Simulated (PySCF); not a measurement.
**Te⁺ (quartet): the SCF solver's settings**

Do solver options change the result for Te⁺ (quartet), or only the number of cycles?

Method: each script names its method and basis; program: PySCF 2.14.0.

4 further runs of the same task are left out: 1 for a known fault of the program, 3 that didn't finish.

## 1. The atom

Te⁺ (quartet): 1 atom, charge 1, spin multiplicity 4.

## 2. The run that the others are compared with

Input file input.py:

```python
from pyscf import gto, dft, tdscf

mol = gto.M(
    atom='Te 0 0 0',
    basis='jorge-dzp',
    charge=1,
    spin=3,
    symmetry=True,
    verbose=4,
)
mf = dft.UKS(mol, xc='revpbe')
mf.kernel()
td = tdscf.TDA(mf)
td.nstates = 5
td.kernel()
td.analyze()
mf.dip_moment()
print('orbital energies (hartree):', [e[max(0, n-3):n+3].round(4) for e, n in zip(mf.mo_energy, mol.nelec)])
```

Run with:

```
$ OMP_NUM_THREADS=1 python input.py
```

Its log is not repeated here.

In short: E(SCF) = -6607.943902 Eh, 6 cycles, ⟨S²⟩ = 3.751, excitations 10.61, 10.61, 10.61, 12.84, 12.84 eV.

No relativity is included for the heavy element. The quartet is typed in the script; nothing here shows that it is the ground state.

## 3. Initial guess 1e

Run 1 changes initial guess: minao → 1e.

input.py: that of step 2 with these lines changed.

```diff
@@ -11,2 +11,3 @@
 mf = dft.UKS(mol, xc='revpbe')
+mf.init_guess = '1e'
 mf.kernel()
```

Run with:

```
$ OMP_NUM_THREADS=1 python input.py
```

The program printed:

```text
[lines on the frontier levels of each cycle are left out]
PySCF version 2.14.0

[INPUT] verbose = 4
[INPUT] num. atoms = 1
[INPUT] num. electrons = 51
[INPUT] charge = 1
[INPUT] spin (= nelec alpha-beta = 2S) = 3
[INPUT] symmetry True subgroup None
[INPUT] Mole.unit = angstrom
[INPUT] Symbol           X                Y                Z      unit          X                Y                Z       unit  Magmom
[INPUT]  1 Te     0.000000000000   0.000000000000   0.000000000000 AA    0.000000000000   0.000000000000   0.000000000000 Bohr   0.0

nuclear repulsion = 0
point group symmetry = SO3
symmetry origin: [0. 0. 0.]
symmetry axis x: [1. 0. 0.]
symmetry axis y: [0. 1. 0.]
symmetry axis z: [0. 0. 1.]
num. orbitals of irrep s+0 = 8
num. orbitals of irrep p-1 = 6
num. orbitals of irrep p+0 = 6
num. orbitals of irrep p+1 = 6
num. orbitals of irrep d-2 = 3
num. orbitals of irrep d-1 = 3
num. orbitals of irrep d+0 = 3
num. orbitals of irrep d+1 = 3
num. orbitals of irrep d+2 = 3
num. orbitals of irrep f-3 = 1
num. orbitals of irrep f-2 = 1
num. orbitals of irrep f-1 = 1
num. orbitals of irrep f+0 = 1
num. orbitals of irrep f+1 = 1
num. orbitals of irrep f+2 = 1
num. orbitals of irrep f+3 = 1
number of shells = 18
number of NR pGTOs = 111
number of NR cGTOs = 48
basis = jorge-dzp
ecp = {}

******** <class 'pyscf.dft.uks_symm.SymAdaptedUKS'> ********
method = SymAdaptedUKS
initial guess = 1e
damping factor = 0
level_shift factor = 0
DIIS = <class 'pyscf.scf.diis.CDIIS'>
diis_start_cycle = 1
diis_space = 8
diis_damp = 0
SCF conv_tol = 1e-09
SCF conv_tol_grad = None
SCF max_cycles = 50
direct_scf = True
direct_scf_tol = 1e-13
number electrons alpha = 27  beta = 24
XC library pyscf.dft.libxc version 7.0.0
    S. Lehtola, C. Steigemann, M. J.T. Oliveira, and M. A.L. Marques.,  SoftwareX 7, 1–5 (2018)
XC functionals = revpbe
    Y. Zhang and W. Yang.,  Phys. Rev. Lett. 80, 890 (1998)
    J. P. Perdew, K. Burke, and M. Ernzerhof.,  Phys. Rev. Lett. 77, 3865 (1996)
    J. P. Perdew, K. Burke, and M. Ernzerhof.,  Phys. Rev. Lett. 78, 1396 (1997)
radial grids:
    Treutler-Ahlrichs [JCP 102, 346 (1995); DOI:10.1063/1.469408] (M4) radial grids

becke partition: Becke, JCP 88, 2547 (1988); DOI:10.1063/1.454033
pruning grids: <function nwchem_prune>
grids dens level: 3
symmetrized grids: True
atomic radii adjust function: <function treutler_atomic_radii_adjust>
small_rho_cutoff = 0
Freeze 0 electrons in irreps []
    51 free electrons in irreps s+0 p-1 p+0 p+1 d-2 d-1 d+0 d+1 d+2 f-3 f-2 f-1 f+0 f+1 f+2 f+3
Set gradient conv threshold to 3.16228e-05
Initial guess from hcore.

tot grids = 21960
init E= -6370.81242899245
cycle= 1 E= -6534.48171588726  delta_E= -164  |g|= 29.4  |ddm|= 25.4

cycle= 2 E= -6587.25686190012  delta_E= -52.8  |g|= 8.71  |ddm|= 14.3

cycle= 3 E= -6607.13999023068  delta_E= -19.9  |g|= 1.79  |ddm|=  4.7
cycle= 4 E= -6607.93302060126  delta_E= -0.793  |g|= 0.223  |ddm|= 3.29
cycle= 5 E= -6607.94385672133  delta_E= -0.0108  |g|= 0.0131  |ddm|= 0.524
cycle= 6 E= -6607.94390183769  delta_E= -4.51e-05  |g|= 0.00128  |ddm|= 0.026
cycle= 7 E= -6607.94390223228  delta_E= -3.95e-07  |g|= 3.58e-05  |ddm|= 0.00202
cycle= 8 E= -6607.94390223286  delta_E= -5.77e-10  |g|= 6.02e-06  |ddm|= 0.000153
Extra cycle  E= -6607.94390223287  delta_E= -1.18e-11  |g|= 2.95e-06  |ddm|= 2.44e-05
converged SCF energy = -6607.94390223287  <S^2> = 3.7505797  2S+1 = 4.0002898

******** <class 'pyscf.tdscf.uks.TDA'> for <class 'pyscf.dft.uks_symm.SymAdaptedUKS'> ********
nstates = 5
deg_eia_thresh = 1.000e-03
wfnsym = None
conv_tol = 1e-05
eigh lindep = 1e-12
eigh level_shift = 0
eigh max_cycle = 100

Excitation energies (eV)
[10.60902376 10.60902378 10.60902378 12.83836397 12.83836398]

** Excitation energies and oscillator strengths **
Excited State   1:  p+0     10.60902 eV    116.87 nm  f=0.2594
      24b ->   25b     -0.99184
Excited State   2:  p-1     10.60902 eV    116.87 nm  f=0.2594
      24b ->   26b     -0.99184
Excited State   3:  p+1     10.60902 eV    116.87 nm  f=0.2594
      24b ->   27b     -0.99184
Excited State   4:  ???     12.83836 eV     96.57 nm  f=0.0000
      25a ->   29a      0.42051
      26a ->   28a     -0.81634
      27a ->   30a      0.39583
Excited State   5:  d-1     12.83836 eV     96.57 nm  f=0.0000
      25a ->   28a     -0.70708
      26a ->   29a     -0.70708

** Transition electric dipole moments (AU) **
state          X           Y           Z        Dip. S.      Osc.
  1        -0.0000     -0.0000      0.9990      0.9979      0.2594
  2        -0.0000      0.9990      0.0000      0.9979      0.2594
  3         0.9990      0.0000      0.0000      0.9979      0.2594
  4        -0.0000      0.0000     -0.0000      0.0000      0.0000
  5         0.0000      0.0000      0.0000      0.0000      0.0000

** Transition velocity dipole moments (imaginary part, AU) **
state          X           Y           Z        Dip. S.      Osc.
  1        -0.0000     -0.0000      0.1976      0.0390      0.0668
  2        -0.0000      0.1976      0.0000      0.0390      0.0668
  3         0.1976      0.0000      0.0000      0.0390      0.0668
  4        -0.0000      0.0000      0.0000      0.0000      0.0000
  5         0.0000      0.0000      0.0000      0.0000      0.0000

** Transition magnetic dipole moments (imaginary part, AU) **
state          X           Y           Z
  1         0.0000      0.0000      0.0000
  2         0.0000      0.0000      0.0000
  3         0.0000      0.0000      0.0000
  4         0.0000     -0.0000     -0.0000
  5        -0.0000     -0.0000      0.0000

WARN: System has nonzero charge 1; the dipole moment is origin-dependent.
Location of origin: [0. 0. 0.]

Dipole moment(X, Y, Z, Debye):  0.00000,  0.00000,  0.00000
orbital energies (hartree): [array([-0.5415, -0.5415, -0.5415, -0.0647, -0.0647, -0.0647]), array([-1.7865, -1.7865, -0.8121, -0.4455, -0.4455, -0.4455])]
```

Wall time 7.2 s (1 thread of Arm Neoverse V1, shared host).

Result: E(SCF) = -6607.943902 Eh (no change), 8 cycles, ⟨S²⟩ = 3.751, excitations 10.61, 10.61, 10.61, 12.84, 12.84 eV.

The absorption lines that the run found.

```
excitation energy (eV)  relative intensity
                 10.61                 100
```

## 4. Level shift 0.1 hartree

Run 2 changes level shift: none → 0.1 hartree.

input.py: that of step 2 with these lines changed.

```diff
@@ -11,2 +11,3 @@
 mf = dft.UKS(mol, xc='revpbe')
+mf.level_shift = 0.1
 mf.kernel()
```

Run with:

```
$ OMP_NUM_THREADS=1 python input.py
```

The program printed:

```text
[lines on the frontier levels of each cycle are left out]
[... 42 set-up lines left out, the same as in an earlier log ...]
initial guess = minao
[... 1 set-up line left out, the same as in an earlier log ...]
level_shift factor = 0.1
[... 29 set-up lines left out, the same as in an earlier log ...]
init E= -6569.34254139596

cycle= 1 E= -6607.90701510462  delta_E= -38.6  |g|= 3.34  |ddm|= 2.79
cycle= 2 E= -6607.94342861396  delta_E= -0.0364  |g|= 0.206  |ddm|= 0.276
cycle= 3 E= -6607.9438984727  delta_E= -0.00047  |g|= 0.00971  |ddm|= 0.0487
cycle= 4 E= -6607.9439021268  delta_E= -3.65e-06  |g|= 0.00081  |ddm|= 0.00892
cycle= 5 E= -6607.94390223246  delta_E= -1.06e-07  |g|= 2.69e-05  |ddm|= 0.000751
cycle= 6 E= -6607.94390223286  delta_E= -3.95e-10  |g|= 3.34e-06  |ddm|= 7.55e-05
Extra cycle  E= -6607.94390223286  delta_E= -4.55e-12  |g|= 1.04e-06  |ddm|= 1.88e-05
converged SCF energy = -6607.94390223286  <S^2> = 3.7505797  2S+1 = 4.0002898

******** <class 'pyscf.tdscf.uks.TDA'> for <class 'pyscf.dft.uks_symm.SymAdaptedUKS'> ********
nstates = 5
deg_eia_thresh = 1.000e-03
wfnsym = None
conv_tol = 1e-05
eigh lindep = 1e-12
eigh level_shift = 0
eigh max_cycle = 100

Excitation energies (eV)
[10.60903263 10.60903263 10.60903263 12.83837053 12.83837053]

** Excitation energies and oscillator strengths **
Excited State   1:  p-1     10.60903 eV    116.87 nm  f=0.2594
      24b ->   25b     -0.99184
Excited State   2:  p+1     10.60903 eV    116.87 nm  f=0.2594
      24b ->   27b     -0.99184
Excited State   3:  p+0     10.60903 eV    116.87 nm  f=0.2594
      24b ->   26b     -0.99184
Excited State   4:  ???     12.83837 eV     96.57 nm  f=0.0000
      26a ->   29a     -0.72890
      27a ->   30a      0.68303
Excited State   5:  d+1     12.83837 eV     96.57 nm  f=0.0000
      26a ->   30a     -0.70708
      27a ->   29a     -0.70708

** Transition electric dipole moments (AU) **
state          X           Y           Z        Dip. S.      Osc.
  1         0.0000      0.9990      0.0000      0.9979      0.2594
  2         0.9990     -0.0000     -0.0000      0.9979      0.2594
  3         0.0000     -0.0000      0.9990      0.9979      0.2594
  4        -0.0000     -0.0000     -0.0000      0.0000      0.0000
  5         0.0000      0.0000     -0.0000      0.0000      0.0000

** Transition velocity dipole moments (imaginary part, AU) **
state          X           Y           Z        Dip. S.      Osc.
  1         0.0000      0.1976     -0.0000      0.0390      0.0668
  2         0.1976     -0.0000     -0.0000      0.0390      0.0668
  3         0.0000     -0.0000      0.1976      0.0390      0.0668
  4        -0.0000     -0.0000     -0.0000      0.0000      0.0000
  5         0.0000     -0.0000     -0.0000      0.0000      0.0000

** Transition magnetic dipole moments (imaginary part, AU) **
state          X           Y           Z
  1         0.0000     -0.0000      0.0000
  2        -0.0000     -0.0000      0.0000
  3        -0.0000     -0.0000     -0.0000
  4         0.0000      0.0000      0.0000
  5         0.0000     -0.0000     -0.0000

WARN: System has nonzero charge 1; the dipole moment is origin-dependent.
Location of origin: [0. 0. 0.]

Dipole moment(X, Y, Z, Debye):  0.00000,  0.00000,  0.00000
orbital energies (hartree): [array([-0.5415, -0.5415, -0.5415, -0.0647, -0.0647, -0.0647]), array([-1.7865, -1.7865, -0.8121, -0.4455, -0.4455, -0.4455])]
```

It took 6.8 s on 1 thread of Arm Neoverse V1, shared host.

This run: E(SCF) = -6607.943902 Eh (no change), 6 cycles, ⟨S²⟩ = 3.751, excitations 10.61, 10.61, 10.61, 12.84, 12.84 eV.

Spectrum from the printed roots.

excitation energy (eV) (relative intensity): 10.61 (100)

## 5. Side by side

| run | E(SCF) (hartree) | from base (eV) | cycles | gap, α spin (eV) | after the SCF |
| --- | --- | --- | --- | --- | --- |
| base | -6607.943902 | 0 | 6 | 12.97 | lowest root found 10.61 eV |
| initial guess 1e | -6607.943902 | 0.0000 | 8 | 12.97 | lowest root found 10.61 eV |
| level shift 0.1 hartree | -6607.943902 | 0.0000 | 6 | 12.97 | lowest root found 10.61 eV |

Wall time on 1 thread of Arm Neoverse V1, shared host, start-up included: base 7 s; initial guess 1e 7.2 s; level shift 0.1 hartree 6.8 s.

Distance from each run's final energy (log10 hartree) by cycle:

| run | cycle 1 | cycle 2 | cycle 3 | cycle 5 | cycle 8 | cycle 12 |
| --- | --- | --- | --- | --- | --- | --- |
| base | -1.4 | -3.1 | -4.5 | -9.2 | done | done |
| initial guess 1e | 1.9 | 1.3 | -0.1 | -4.3 | -11.0 | done |
| level shift 0.1 hartree | -1.4 | -3.3 | -5.4 | -9.4 | done | done |

**Reading.** With initial guess 1e or level shift 0.1 hartree the SCF ends at the base energy. 
